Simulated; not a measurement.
**TiO2: a single point and what it writes**

Aim: for TiO2, a structure type of another compound, with these elements put in, find gap or metal, charges, bonding, and the stress on the cell. The atoms and the cell stay fixed.

All numbers below are computed with an electronic-structure code (DFT, r2SCAN, collinear spin, plane waves, PAW).

### 1 The system as given

The structure is tetragonal, space group P4_2/mnm (No. 136). The conventional cell has a = 4.484 Å, b = 4.484 Å, c = 3.100 Å, α = 90.00°, β = 90.00°, γ = 90.00°. Ti (site symmetry mmm) has 6 O at 1.94 to 1.98 Å as nearest neighbours. Around O (site symmetry m2m) lie 3 Ti at 1.94 to 1.98 Å.

Structure file:

```xyz
12
Lattice="4.4845 4.4845 0.0000 4.4845 -4.4845 0.0000 0.0000 0.0000 3.1004" Properties=species:S:1:pos:R:3 pbc="T T T"
Ti    0.0000    0.0000    0.0000
Ti    4.4845    0.0000    0.0000
Ti    2.2422   -2.2422    1.5502
Ti    2.2422    2.2422    1.5502
O     1.3705    1.3705    0.0000
O     5.8549    1.3705    0.0000
O     0.8718   -0.8718    1.5502
O     5.3563   -0.8718    1.5502
O     3.1140   -1.3705    0.0000
O     3.1140    3.1140    0.0000
O     3.6127   -3.6127    1.5502
O     3.6127    0.8718    1.5502
```

The run starts from a saved solution of this cell (checkpoint.read), perhaps found on another mesh. Its moments: no atom with a moment over 0.3 μB. Earlier runs from 5 starts met 2 states, and this was the lowest.

### 2 The run

Input file input.yaml:

```yaml
crystal:
  lattice:
    - [4.484478, 4.484478, 0.0]
    - [4.484478, -4.484478, 0.0]
    - [0.0, 0.0, 3.10045]
  atoms:
    - { symbol: Ti, position: [0.0, 0.0, 0.0], spin: 1.0 }
    - { symbol: Ti, position: [0.5, 0.5, 0.0], spin: 1.0 }
    - { symbol: Ti, position: [0.0, 0.5, 0.5], spin: 1.0 }
    - { symbol: Ti, position: [0.5, 0.0, 0.5], spin: 1.0 }
    - { symbol: O, position: [0.3056, 0.0, 0.0], spin: 0.0 }
    - { symbol: O, position: [0.8056, 0.5, 0.0], spin: 0.0 }
    - { symbol: O, position: [0.0, 0.1944, 0.5], spin: 0.0 }
    - { symbol: O, position: [0.5, 0.6944, 0.5], spin: 0.0 }
    - { symbol: O, position: [0.1944, 0.5, 0.0], spin: 0.0 }
    - { symbol: O, position: [0.6944, 0.0, 0.0], spin: 0.0 }
    - { symbol: O, position: [0.0, 0.8056, 0.5], spin: 0.0 }
    - { symbol: O, position: [0.5, 0.3056, 0.5], spin: 0.0 }
kpoints:
  mp_grid: { grid: [4, 4, 7], shift: [0, 0, 0] }
  band_path:
    path:
      - [0.0, 0.0, 0.0]
      - [0.5, -0.5, 0.0]
      - [1.0, 0.0, 0.0]
      - [0.0, 0.0, 0.0]
      - [0.0, 0.0, 0.5]
      - [0.5, -0.5, 0.5]
      - [1.0, 0.0, 0.5]
      - [0.0, 0.0, 0.5]
      - [0.5, -0.5, 0.0]
      - [0.5, -0.5, 0.5]
      - [1.0, 0.0, 0.0]
    npoints: 6
magnetization:
  spin_polarized: true
scf:
  occupations: { method: gaussian, width: 0.0753 }
  lower_state_search: "off"
  max_iter: 200
hamiltonian:
  pseudopotentials: { kind: paw }
  xc: r2scan
basis:
  ecutwfc: 500
  fft_grid_basis: typed
output:
  forces: true
  stress: true
  eigenvalues: true
  bader: true
  populations: true
  elf: true
  write_potential: true
  volumetric_format: npy
  dos:
    e_range: [-12, 8]
    de: 0.05
    projected: { site_lists: { O: [O], Ti: [Ti] } }
checkpoint:
  read: saved_state
```

Before running it: what results should come out? Wanted: largest force; pressure; gap; Bader charges; moments.

The runs gave:

```
                                      quantity                value
                                 largest force      0.111 eV/Å on O
                                      pressure             -2.0 GPa
formation energy (elements from separate runs)        -3.29 eV/atom
                           gap (mesh and path)      2.19 eV, direct
                                 Bader charges  Ti +2.39, O -1.20 e
                                       moments                 none
```

In words: The levels show a gap of 2.19 eV, direct at the points sampled; within 0.7 eV of the edges the states project mainly on O p (97 %) below and Ti d (92 %) above. Gaps from semilocal functionals tend to lie below the measured ones. With forces up to 0.11 eV/Å (on O), a relaxation would move the atoms. At -2.0 GPa the cell is stretched and would shrink, and unequal principal stresses would change its shape. By Bader's partition Ti gives up most (+2.39 e) and O takes most (-1.20 e).

Against the measured gap of TiO2, 3.03 eV (direct; 1.6 K; quoted in “Shallow Valence Band of Rutile GeO2 and P-type Doping”, 2020, arxiv:2011.08928), the calculated 2.19 eV is off by -27.6 %. 3 values of this kind are on record in papers (3.02 to 3.05 eV); this one was drawn at random among those near their median. The calculation is for zero temperature, without spin-orbit coupling, at a pressure of -2.0 GPa, and reads a Kohn-Sham gap on the points sampled.

**Sources of the measured values.**

From “Shallow Valence Band of Rutile GeO2 and P-type Doping”, 2020, arxiv:2011.08928, for a bulk crystal of TiO2 at 1.6 K: band gap 3.03 eV (direct).

The run behind this (12 atoms in its input) took 1.9 min (wall time) on 2 threads (processor not recorded). The program was a development build.
